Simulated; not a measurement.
# CaZn: single points about a listed cell

Aim: see how energy, forces, stress and gap of CaZn answer to random distortions, further strains and shifts, swapped elements. Nothing is relaxed unless a step says so.

Program: an electronic-structure code. Level of theory: DFT PBEsol, scalar-relativistic, plane waves, PAW. These are calculated values, not measurements.

### 1 Starting point

It takes space group P-6m2 (No. 187, hexagonal). Conventional cell: a = 3.918 Å, b = 3.918 Å, c = 4.331 Å, α = 90.00°, β = 90.00°, γ = 120.00°. Ca (site symmetry -6m2) has 6 Zn at 3.13 Å as nearest neighbours. Zn (site symmetry -6m2) is surrounded by 6 Ca at 3.13 Å.

As a file:

```cif
data_structure
_symmetry_space_group_name_H-M 'P 1'
_symmetry_Int_Tables_number 1
_cell_length_a 3.9182
_cell_length_b 3.9182
_cell_length_c 4.3306
_cell_angle_alpha 90.000
_cell_angle_beta 90.000
_cell_angle_gamma 120.000
_cell_volume 57.58
loop_
_atom_site_label
_atom_site_type_symbol
_atom_site_fract_x
_atom_site_fract_y
_atom_site_fract_z
_atom_site_occupancy
Ca1 Ca 0.00000 0.00000 0.00000 1
Zn1 Zn 0.66667 0.33333 0.50000 1
```

The structure comes from the Materials Project (structure only).

### 2 Substitution of an element, cell strained: Zn → V, first probe

The change: V takes all sites of Zn, and lengths are scaled by 1.062 as a first guess of the size; strain xx, yy, zz, yz, xz, xy = -4.9, -4.9, +1.1, +0.0, +0.0, +0.0 %.

input.yaml

```yaml
crystal:
  lattice:
    - [3.9572965591, 0.0, 0.0]
    - [-1.9786482795, 3.4271193505, 0.0]
    - [0.0, 0.0, 4.6499288355]
  atoms:
    - { symbol: Ca, position: [0.0, 0.0, 0.0] }
    - { symbol: V, position: [0.66666667, 0.33333333, 0.5], spin: 2.0 }
basis:
  ecutwfc: 420
kpoints:
  mp_grid: { grid: [6, 6, 4] }
hamiltonian:
  xc: pbesol
scf:
  occupations: { method: gaussian, width: 0.1 }
  lower_state_search: "off"
output:
  forces: true
  stress: true
  eigenvalues: true
  populations: true
magnetization:
  spin_polarized: true
```

Started as:

```console
> dft run input.yaml --threads 1 --pin off --max-ram 1331MiB --backend cpu --events-out ev --progress --plain --runs-dir out
```

The program printed:

```text
Warning: RAYON_NUM_THREADS=1 ignored (pool sized by the plan → 1); use --threads N
Engine: dft, x86_64-unknown-linux-gnu
Pseudopotentials: kind: paw
Pseudopotential: Ca, paw, valence charge 10, recommended cutoff 420 eV (normal), Ca.paw
Pseudopotential: V, paw, valence charge 13, recommended cutoff 420 eV (normal), V.paw
Functional definition: PBEsol
  exchange = pbesol_x
  correlation = pbesol_c
Crystal: 2 atoms, lattice volume = 63.063 Å³
Basis set: ecut = 420 eV, 1239 PW (Γ), exchange–correlation on 54×54×64 points (8 copies of the dense FFT grid, shifted against one another)
Bands: 17, of which v1, the nominal top of the filled ones, is band 12 counted from 1 (11 counted from 0)
Symmetry: 12 space group operations
Space group: P-6m2 (ITA 187), of the structure as read, at distance tolerance 4.0e-5 Å
Magnetic group: BNS 187.209 (UNI 1439), of the structure as read, at distance tolerance 4.0e-5 Å
k-points: 21 of 144 (time reversal used)
Non-local potential: Ca, projectors of the file, l = 0: 3, l = 1: 2, l = 2: 2
Non-local potential: V, projectors of the file, l = 0: 3, l = 1: 2, l = 2: 3, l = 3: 1
PAW form: soft (Blöchl's): semilocal exchange-correlation on the pseudo side does not see the compensation charge
PAW frozen core: Ca, regenerated for the run's functional, and the local potential with it (the file was generated under x = pbe(κ = 0.804, μ = 0.2195149727645171), c = pbe(β = 0.06672455060314922))
PAW frozen core: V, regenerated for the run's functional, and the local potential with it (the file was generated under x = pbe(κ = 0.804, μ = 0.2195149727645171), c = pbe(β = 0.06672455060314922))
PAW one-centre angular grid: Ca, 110 points (default); XC on 64 Gauss nodes
PAW one-centre angular grid: V, 590 points (default); XC on 64 Gauss nodes
Initial density: superposition of atomic densities (chi_scale 0.1, normalization cell)
Starting moments: Σ|m| = 2 μB on 1 of 2 sites
Initial wavefunctions: pseudopotential atomic-orbital guess
Functional: x = pbesol(κ = 0.804, μ = 0.12345679012345678), c = pbesol(β = 0.046)
SCF iter   1: F=—  HF=-4676.028255 eV  |F-HF|=—  |Δ(HF+E_count)|=         —  Δρ=5.63e-2 (↑5.63e-2 ↓2.07e-2)  dr2=1.60e0  dr2_m=7.72e-1  M=3.632 μB ∫|m|=3.633 μB  β_m=1.00  ethr=3.10e-3  ⟨swp⟩=6.0  Hψ=3779  notcnv=0
preconditioner: auto → Kerker (q_TF=auto, 2.306 Å⁻¹)  [metal: Δε(μ)=0.010 eV  Ē_g=2.595 eV  σ=0.100 eV  W_gap=0.05  n_scr=20 (ndim 8)  ℏωp=12.4 eV  f_vac=0.000  D(μ)=4.08/eV (n_scr^D=40)]
spin=Collinear: Kerker preconditioning applied to the charge; magnetization (m = ρ↑ − ρ↓) channel mixes plain (no charge-response kernel on spin).
SCF iter   2: F=—  HF=-4676.138664 eV  |F-HF|=—  |Δ(HF+E_count)|=   1.10e-1  Δρ=1.02e-2 (↑1.02e-2 ↓6.08e-3)  dr2=1.33e-1  dr2_m=1.39e-2  M=3.948 μB ∫|m|=3.951 μB  β_m=1.00  ethr=3.10e-3  ⟨swp⟩=2.1  Hψ=1376  notcnv=0  defer=35
SCF iter   3: F=—  HF=-4676.279954 eV  |F-HF|=—  |Δ(HF+E_count)|=   1.41e-1  Δρ=6.15e-3 (↑6.15e-3 ↓3.62e-3)  dr2=5.98e-2  dr2_m=3.29e-3  M=4.093 μB ∫|m|=4.096 μB  β_m=1.00  ethr=5.80e-4  ⟨swp⟩=1.8  Hψ=857  notcnv=0  defer=35
SCF iter   4: F=—  HF=-4676.333549 eV  |F-HF|=—  |Δ(HF+E_count)|=   5.36e-2  Δρ=8.89e-3 (↑8.89e-3 ↓6.89e-4)  dr2=6.12e-2  dr2_m=1.19e-2  M=4.061 μB ∫|m|=4.065 μB  β_m=0.30  ethr=2.60e-4  ⟨swp⟩=2.0  Hψ=1023  notcnv=0  defer=35
Mixer restart at iter 4: flushing history
spin-set hold released at iteration 4 (site moments contracting): the magnetisation degrees of freedom join the quasi-Newton model from the next iteration; the mixer history was flushed
SCF iter   5: F=—  HF=-4676.362108 eV  |F-HF|=—  |Δ(HF+E_count)|=   2.86e-2  Δρ=5.10e-3 (↑5.10e-3 ↓1.29e-3)  dr2=2.55e-2  dr2_m=4.25e-3  M=4.195 μB ∫|m|=4.197 μB  β_m=0.31  ethr=2.60e-4  ⟨swp⟩=2.0  Hψ=1013  notcnv=0  defer=35
SCF iter   6: F=—  HF=-4676.374984 eV  |F-HF|=—  |Δ(HF+E_count)|=   1.29e-2  Δρ=1.79e-3 (↑1.79e-3 ↓7.06e-4)  dr2=3.09e-3  dr2_m=4.50e-4  M=4.158 μB ∫|m|=4.161 μB  β_m=0.29  ethr=1.11e-4  ⟨swp⟩=2.0  Hψ=893  notcnv=0  defer=35
SCF iter   7: F=—  HF=-4676.388980 eV  |F-HF|=—  |Δ(HF+E_count)|=   1.40e-2  Δρ=9.92e-4 (↑9.92e-4 ↓6.44e-4)  dr2=1.29e-3  dr2_m=2.06e-4  M=4.202 μB ∫|m|=4.204 μB  β_m=0.73  ethr=1.34e-5  ⟨swp⟩=1.5  Hψ=708  notcnv=0  defer=35
SCF iter   8: F=—  HF=-4676.394044 eV  |F-HF|=—  |Δ(HF+E_count)|=   5.06e-3  Δρ=3.99e-4 (↑3.99e-4 ↓2.69e-4)  dr2=1.86e-4  dr2_m=3.54e-5  M=4.299 μB ∫|m|=4.300 μB  β_m=0.79  ethr=5.60e-6  ⟨swp⟩=2.1  Hψ=1013  notcnv=0  defer=35
SCF iter   9: F=—  HF=-4676.394278 eV  |F-HF|=—  |Δ(HF+E_count)|=   2.34e-4  Δρ=2.35e-4 (↑2.35e-4 ↓1.23e-4)  dr2=5.26e-5  dr2_m=1.29e-5  M=4.313 μB ∫|m|=4.314 μB  β_m=0.89  ethr=8.08e-7  ⟨swp⟩=2.0  Hψ=847  notcnv=0  defer=35
SCF iter  10: F=—  HF=-4676.394316 eV  |F-HF|=—  |Δ(HF+E_count)|=   3.76e-5  Δρ=6.81e-5 (↑6.48e-5 ↓6.81e-5)  dr2=8.34e-6  dr2_m=1.50e-6  M=4.322 μB ∫|m|=4.323 μB  β_m=0.95  ethr=2.29e-7  ⟨swp⟩=2.0  Hψ=868  notcnv=0  defer=35
SCF iter  11: F=—  HF=-4676.394327 eV  |F-HF|=—  |Δ(HF+E_count)|=   1.06e-5  Δρ=9.16e-5 (↑9.16e-5 ↓3.27e-5)  dr2=9.69e-6  dr2_m=1.21e-6  M=4.326 μB ∫|m|=4.326 μB  β_m=0.95  ethr=3.63e-8  ⟨swp⟩=2.0  Hψ=838  notcnv=0  defer=35
SCF iter  12: F=—  HF=-4676.394327 eV  |F-HF|=—  |Δ(HF+E_count)|=   7.52e-7  Δρ=2.54e-5 (↑2.54e-5 ↓1.06e-5)  dr2=9.43e-7  dr2_m=8.96e-8  M=4.327 μB ∫|m|=4.327 μB  β_m=0.63  ethr=3.63e-8  ⟨swp⟩=2.0  Hψ=802  notcnv=0  defer=35
SCF iter  13: F=-4676.394327 eV  HF=-4676.394327 eV  |F-HF|=3.98e-8  |Δ(HF+E_count)|=   4.26e-8  Δρ=5.60e-6 (↑5.60e-6 ↓2.03e-6)  dr2=5.20e-8  dr2_m=4.03e-9  M=4.327 μB ∫|m|=4.327 μB  ethr=4.35e-10  ⟨swp⟩=5.0  Hψ=2855  notcnv=0
SCF 1 converged in 13 iterations: F = -4676.394327 eV  dr2 = 5.20e-8
SCF converged after 13 iterations
Magnetization: 4.3268 μB (13.6634 up, 9.3366 down)
Absolute magnetization: 4.3271 μB (∫|ρ↑−ρ↓|, with the PAW one-centre terms)
Spin contamination: 0.0293 ħ² per cell (⟨S²⟩ above its minimum at these occupations)
Per-site moments (μB) at R_I (Å): [(0.2356909962628325, 1.3446187082560033), (3.283489335065141, 1.3446187082560033)]
Free energy (F): -4676.394327 eV
Harris-Foulkes:  -4676.394327 eV  (|F-HF|=3.98e-8)
Internal energy: -4676.380029 eV  (E = F + TS)
E sigma→0 (E₀):  -4676.387178 eV
Entropy (-TS):   -0.014298 eV (-7.149 meV/atom)
Fermi energy:    6.306677 eV
--- Per-component energies (eV) ---
  E_band       = -426.647375
  E_kinetic    = 607.633174
  E_local      = -2304.971931  (includes V_loc(G=0)·N_el)
  E_nonlocal   = 28.921144
  E_hartree    = 919.470601
  E_xc         = -259.901161
  E_vxc        = -328.012545  (∫ρ·V_xc dr)
  E_paw        = -1927.931200  (= ΣΔE_a)
  E_vpaw       = -269.150708  (= ΣTr[D̂ρ^β])
  E_aug_tail   = 0.000257  (compensation charges beyond the density's cutoff)
  E_ewald      = -1739.869386
  E_core_change = 0.268473  (= ΣΔE_core)
  E_smearing   = -0.014298  (= −TS)
  E_closure    = 0.000000  (closes the sum)
  Σ components = -4676.394327   (vs F -4676.394327, Δ=0.00e0)
--- Forces (eV/Å), atoms counted from 1 ---
  atom   1  Ca     0.00000000     0.00000000     0.00000000
  atom   2  V      0.00000000     0.00000000     0.00000000
  max |Σ_I F_I| component: 3.70e-17 eV/Å
--- Stress (GPa, compression-positive) ---
       -5.022342       0.000000       0.000000
        0.000000      -5.022342       0.000000
        0.000000       0.000000      -0.432142
  P = ⅓ Tr σ = -3.4923 GPa (-34.923 kbar)
--- Band table (eV; the first three rows and the last of 42) ---
  k-point 0 ↑: bands = ["-58.2255", "-34.7651", "-32.2455", "-32.2455", "-32.1669", "-15.8692", "-15.8217", "-15.8217", "1.3448", "4.8465", "5.8517", "5.8517", "5.9931", "5.9931", "8.3111", "8.4681", "8.9376"]
  k-point 1 ↑: bands = ["-58.2255", "-34.7654", "-32.2455", "-32.2455", "-32.1664", "-15.8787", "-15.8215", "-15.8215", "1.8421", "4.6483", "5.7434", "5.7434", "5.9554", "5.9554", "6.6550", "9.2025", "9.2025"]
  k-point 2 ↑: bands = ["-58.2255", "-34.7658", "-32.2454", "-32.2454", "-32.1659", "-15.8882", "-15.8212", "-15.8212", "2.9144", "3.5855", "5.7248", "5.7248", "5.8252", "5.8252", "6.1230", "9.5521", "9.6417"]
  k-point 20 ↓: bands = ["-55.3784", "-34.6301", "-29.4514", "-29.4510", "-29.2569", "-15.7579", "-15.7570", "-15.7259", "6.7746", "7.0092", "7.1435", "7.3620", "7.4295", "7.6031", "9.0320", "9.0974", "9.5352"]
--- Löwdin populations: 2 sites ---
  site symbol       q [e]    m [muB]
     0     Ca      9.1060     0.0511
     1      V     13.1805     3.8418
  spilling = 0.031020 (of n_electrons = 23.000000)
```

Wall time 4.5 s (1 thread of an x86-64 CPU, shared host); peak memory 0.38 GiB.

By site:

| atom | moment in the atom's sphere (μB) | Löwdin electrons |
| --- | --- | --- |
| Ca1 | 0.24 | 9.11 |
| V2 | 3.28 | 13.18 |

The Löwdin counts miss 0.71 of the 23 electrons, which the atomic orbitals do not span, so they are no charges.

### 3 Substitution of an element, cell strained: Zn → V

input.yaml

```yaml
crystal:
  lattice:
    - [3.9572965591, 0.0, 0.0]
    - [-1.9786482795, 3.4271193505, 0.0]
    - [0.0, 0.0, 4.6499288355]
  atoms:
    - { symbol: Ca, position: [0.0, 0.0, 0.0], spin: 0.26 }
    - { symbol: V, position: [0.66666667, 0.33333333, 0.5], spin: 3.61 }
basis:
  ecutwfc: 420
kpoints:
  mp_grid: { grid: [12, 12, 10] }
hamiltonian:
  xc: pbesol
scf:
  occupations: { method: gaussian, width: 0.1 }
output:
  forces: true
  stress: true
  eigenvalues: true
  populations: true
magnetization:
  spin_polarized: true
```

Started as:

```console
> dft run input.yaml --threads 1 --pin off --max-ram 1331MiB --backend cpu --events-out ev --progress --plain --runs-dir out
```

The program printed:

```text
Warning: where an SCF of this run starts from atoms to list the orders of its open shells, V (site 1, from 0) starts with 3.00 μB on its 3d shell, in the place of the 3.61 μB that the deck gives it: its open shells can hold no more by Hund's first rule. To start from spheres of the given moment, type scf.initial_density.shell_occupations: []
Warning: RAYON_NUM_THREADS=1 ignored (pool sized by the plan → 1); use --threads N
[... 7 set-up lines as earlier in the session ...]
Crystal: 2 atoms, lattice volume = 63.063 Å³
Basis set: ecut = 420 eV, 1239 PW (Γ), exchange–correlation on 54×54×64 points (8 copies of the dense FFT grid, shifted against one another)
Bands: 18, of which v1, the nominal top of the filled ones, is band 12 counted from 1 (11 counted from 0)
[... 2 set-up lines as earlier in the session ...]
Magnetic group: BNS 187.209 (UNI 1439), of the structure as read, at distance tolerance 4.0e-5 Å
k-points: 114 of 1440 (time reversal used)
[... 8 set-up lines as earlier in the session ...]
Starting moments: Σ|m| = 3.87 μB on 2 of 2 sites
[... 2 set-up lines as earlier in the session ...]
iter 1 solved again at ethr=7.52e-4 eV; its pass at ethr=3.10e-3 eV (dr2=1.73e-1 eV) is discarded
SCF iter   1: F=—  HF=-4675.882750 eV  |F-HF|=—  |Δ(HF+E_count)|=         —  Δρ=1.88e-2 (↑1.88e-2 ↓9.54e-3)  dr2=1.62e-1  dr2_m=7.34e-2  M=3.652 μB ∫|m|=3.653 μB  β_m=0.30  ethr=7.52e-4  ⟨swp⟩=1.0  Hψ=27457  notcnv=0
Mixer restart at iter 1: flushing history
preconditioner: auto → Kerker (q_TF=auto, 2.306 Å⁻¹)  [metal: Δε(μ)=0.005 eV  Ē_g=3.172 eV  σ=0.100 eV  W_gap=0.03  n_scr=20 (ndim 8)  ℏωp=12.4 eV  f_vac=0.000  D(μ)=3.07/eV (n_scr^D=22)]
spin=Collinear: Kerker preconditioning applied to the charge; magnetization (m = ρ↑ − ρ↓) channel mixes plain (no charge-response kernel on spin).
SCF iter   2: F=—  HF=-4676.086347 eV  |F-HF|=—  |Δ(HF+E_count)|=   2.04e-1  Δρ=1.51e-2 (↑1.51e-2 ↓7.01e-3)  dr2=1.45e-1  dr2_m=4.50e-2  M=3.763 μB ∫|m|=3.764 μB  β_m=0.65  ethr=7.02e-4  ⟨swp⟩=2.3  Hψ=5905  notcnv=0
SCF iter   3: F=—  HF=-4676.402595 eV  |F-HF|=—  |Δ(HF+E_count)|=   3.16e-1  Δρ=4.59e-3 (↑4.59e-3 ↓2.31e-3)  dr2=2.08e-2  dr2_m=3.28e-3  M=3.994 μB ∫|m|=4.000 μB  β_m=0.66  ethr=6.31e-4  ⟨swp⟩=2.5  Hψ=8024  notcnv=0
SCF iter   4: F=—  HF=-4676.396688 eV  |F-HF|=—  |Δ(HF+E_count)|=   5.91e-3  Δρ=2.66e-3 (↑2.66e-3 ↓1.28e-3)  dr2=1.82e-2  dr2_m=1.01e-3  M=4.039 μB ∫|m|=4.046 μB  β_m=0.72  ethr=9.04e-5  ⟨swp⟩=2.0  Hψ=8586  notcnv=0  defer=10
SCF iter   5: F=—  HF=-4676.396928 eV  |F-HF|=—  |Δ(HF+E_count)|=   2.40e-4  Δρ=1.97e-3 (↑1.97e-3 ↓3.79e-4)  dr2=2.33e-3  dr2_m=5.94e-4  M=4.055 μB ∫|m|=4.065 μB  β_m=0.86  ethr=7.90e-5  ⟨swp⟩=2.0  Hψ=5789  notcnv=0  defer=10
SCF iter   6: F=—  HF=-4676.397784 eV  |F-HF|=—  |Δ(HF+E_count)|=   8.56e-4  Δρ=7.76e-4 (↑7.76e-4 ↓1.53e-4)  dr2=4.59e-4  dr2_m=9.30e-5  M=4.066 μB ∫|m|=4.077 μB  β_m=0.93  ethr=1.01e-5  ⟨swp⟩=2.0  Hψ=4811  notcnv=0  defer=10
SCF iter   7: F=—  HF=-4676.397859 eV  |F-HF|=—  |Δ(HF+E_count)|=   7.54e-5  Δρ=2.05e-4 (↑2.05e-4 ↓5.11e-5)  dr2=4.47e-5  dr2_m=5.84e-6  M=4.073 μB ∫|m|=4.084 μB  β_m=0.96  ethr=1.99e-6  ⟨swp⟩=2.1  Hψ=5078  notcnv=0  defer=10
SCF iter   8: F=—  HF=-4676.397864 eV  |F-HF|=—  |Δ(HF+E_count)|=   4.59e-6  Δρ=5.29e-5 (↑5.29e-5 ↓1.79e-5)  dr2=3.31e-6  dr2_m=3.43e-7  M=4.073 μB ∫|m|=4.083 μB  β_m=0.98  ethr=1.94e-7  ⟨swp⟩=2.0  Hψ=4837  notcnv=0  defer=10
SCF iter   9: F=—  HF=-4676.397863 eV  |F-HF|=—  |Δ(HF+E_count)|=   2.37e-7  Δρ=2.24e-5 (↑2.24e-5 ↓6.53e-6)  dr2=3.99e-7  dr2_m=9.29e-8  M=4.072 μB ∫|m|=4.083 μB  β_m=0.99  ethr=1.44e-8  ⟨swp⟩=2.0  Hψ=4919  notcnv=0  defer=10
SCF iter  10: F=—  HF=-4676.397863 eV  |F-HF|=—  |Δ(HF+E_count)|=   6.77e-8  Δρ=3.75e-6 (↑3.75e-6 ↓1.97e-6)  dr2=1.67e-8  dr2_m=1.74e-9  M=4.072 μB ∫|m|=4.083 μB  β_m=1.00  ethr=1.74e-9  ⟨swp⟩=1.9  Hψ=4818  notcnv=0  defer=10
iter 11 met the thresholds in force, and the SCF goes on: an eigenvalue changes by 1.19 meV, over its tolerance of 0.50 meV (output.eigenvalues, Limitations)
SCF iter  11: F=-4676.397863 eV  HF=-4676.397863 eV  |F-HF|=4.31e-8  |Δ(HF+E_count)|=   8.12e-9  Δρ=7.01e-6 (↑7.01e-6 ↓7.08e-7)  dr2=4.99e-8  dr2_m=7.23e-9  M=4.072 μB ∫|m|=4.083 μB  β_m=1.00  ethr=7.25e-11  ⟨swp⟩=1.8  Hψ=11895  notcnv=0
SCF iter  12: F=-4676.397863 eV  HF=-4676.397863 eV  |F-HF|=3.90e-9  |Δ(HF+E_count)|=   3.28e-9  Δρ=2.15e-6 (↑2.15e-6 ↓2.70e-7)  dr2=4.78e-9  dr2_m=7.12e-10  M=4.072 μB ∫|m|=4.083 μB  ethr=7.25e-11  ⟨swp⟩=1.4  Hψ=9432  notcnv=0
SCF 1 converged in 12 iterations: F = -4676.397863 eV  dr2 = 4.78e-9
the search or the solves at the SCF's close seem to have found levels that the self-consistency loop had missed (the run counts 2). By its estimate they hold under 1e-12 electrons; where the run keeps them, the occupations were computed again with them
SCF converged after 12 iterations
an eigenvalue changed by more than its tolerance at an iteration that met the thresholds in force, so the SCF went on 1 time: the last check found none over its tolerance
Magnetization: 4.0720 μB (13.5360 up, 9.4640 down)
Absolute magnetization: 4.0829 μB (∫|ρ↑−ρ↓|, with the PAW one-centre terms)
Spin contamination: 0.0479 ħ² per cell (⟨S²⟩ above its minimum at these occupations)
Per-site moments (μB) at R_I (Å): [(0.18390102382838483, 1.3446187082560033), (3.213157322676832, 1.3446187082560033)]
Free energy (F): -4676.397863 eV
Harris-Foulkes:  -4676.397863 eV  (|F-HF|=3.90e-9)
Internal energy: -4676.384619 eV  (E = F + TS)
E sigma→0 (E₀):  -4676.391241 eV
Entropy (-TS):   -0.013245 eV (-6.622 meV/atom)
Fermi energy:    6.286764 eV
--- Per-component energies (eV) ---
  E_band       = -427.415899
  E_kinetic    = 607.245782
  E_local      = -2303.879914  (includes V_loc(G=0)·N_el)
  E_nonlocal   = 28.847032
  E_hartree    = 918.577778
  E_xc         = -259.761655
  E_vxc        = -327.814612  (∫ρ·V_xc dr)
  E_paw        = -1927.812986  (= ΣΔE_a)
  E_vpaw       = -268.967031  (= ΣTr[D̂ρ^β])
  E_aug_tail   = 0.000257  (compensation charges beyond the density's cutoff)
  E_ewald      = -1739.869386
  E_core_change = 0.268473  (= ΣΔE_core)
  E_smearing   = -0.013245  (= −TS)
  E_closure    = -0.000000  (closes the sum)
  Σ components = -4676.397863   (vs F -4676.397863, Δ=0.00e0)
--- Forces (eV/Å), atoms counted from 1 ---
  atom   1  Ca     0.00000000     0.00000000     0.00000000
  atom   2  V      0.00000000    -0.00000000     0.00000000
  max |Σ_I F_I| component: 1.45e-17 eV/Å
--- Stress (GPa, compression-positive) ---
       -5.154942       0.000000       0.000000
        0.000000      -5.154942       0.000000
        0.000000       0.000000      -0.622403
  P = ⅓ Tr σ = -3.6441 GPa (-36.441 kbar)
--- Band table (eV; the first three rows and the last of 228) ---
  k-point 0 ↑: bands = ["-58.2829", "-34.7569", "-32.2990", "-32.2990", "-32.2233", "-15.8665", "-15.8080", "-15.8080", "1.3910", "4.8549", "5.8203", "5.8203", "5.9561", "5.9561", "8.3599", "8.4840", "8.9857", "8.9857"]
  k-point 1 ↑: bands = ["-58.2829", "-34.7569", "-32.2990", "-32.2990", "-32.2232", "-15.8683", "-15.8080", "-15.8080", "1.4723", "4.8443", "5.7906", "5.7906", "5.9594", "5.9594", "7.7188", "8.9411", "9.0280", "9.0280"]
  k-point 2 ↑: bands = ["-58.2829", "-34.7571", "-32.2990", "-32.2990", "-32.2230", "-15.8730", "-15.8079", "-15.8079", "1.7118", "4.7729", "5.7373", "5.7373", "5.9427", "5.9427", "6.9823", "9.1537", "9.1537", "9.2583"]
  k-point 113 ↓: bands = ["-55.4725", "-34.6495", "-29.5411", "-29.5407", "-29.3539", "-15.7794", "-15.7789", "-15.7427", "6.7199", "6.9283", "7.0549", "7.2835", "7.3137", "7.5218", "8.9391", "9.0291", "9.4711", "10.2592"]
--- Löwdin populations: 2 sites ---
  site symbol       q [e]    m [muB]
     0     Ca      9.1247    -0.0148
     1      V     13.1919     3.7500
  spilling = 0.029710 (of n_electrons = 23.000000)
```

Wall time 26 s (1 thread of an x86-64 CPU, shared host); peak memory 0.59 GiB.

Site by site:

| atom | moment in the atom's sphere (μB) | Löwdin electrons |
| --- | --- | --- |
| Ca1 | 0.18 | 9.12 |
| V2 | 3.21 | 13.19 |

The Löwdin counts miss 0.68 of the 23 electrons, which the atomic orbitals do not span, so they are no charges.

(Continued in part 2 of 2.)
